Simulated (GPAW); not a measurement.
Crystal: Mn3Al.

```xyz
4
Lattice="0.0000 2.8580 2.8580 2.8580 0.0000 2.8580 2.8580 2.8580 0.0000" Properties=species:S:1:pos:R:3 pbc="T T T"
Mn    0.0000    0.0000    0.0000
Mn    1.4290    1.4290    1.4290
Mn    4.2870    4.2870    4.2870
Al    2.8580    2.8580    2.8580
```

The cell comes from a database or a generator and needn't be the stable form of this composition.

Base run:

```yaml
Program: GPAW 26.7.0
Functional: PBEsol
Potentials_or_basis: PAW data sets generated in the run's folder for this functional
Cutoff: 600 eV
Basis: pw
k_mesh: 7 × 7 × 7
Occupations: fermi-dirac, width 0.05 eV
Spin: collinear spin, ferromagnetic start
Starting_moments: "[4.0, 4.0, 4.0, 0.0] μB"
Hubbard_terms: Mn d U = 4 eV
```

Its results: pressure 50.9 GPa; net moment 10.71 μB per cell; site moments Mn +3.79, +3.48; Al -0.17 μB.

Question: The run is repeated on the same cell with these changes: hubbard terms from Mn d U = 4 eV to none. What comes out?

Answer: Pressure -7.8 GPa; net moment 2.52 μB per cell; site moments Mn +0.78, +0.85; Al -0.02 μB.

Caveats: the pressure on the cell as given is tens of GPa (some runs); the U is typed as a test and isn't derived for this compound (some runs); the moment fell far below its start of 4 μB, so a state of higher moment may lie lower in energy (some runs).

Wall time of the runs with 4 atoms in the input: PBEsol+U band structure, 4.3 min; PBEsol band structure, 4.6 min. They ran on one thread of Arm Neoverse V2. The times give a sense of scale, and aren't a controlled comparison. The hosts were shared with other jobs.
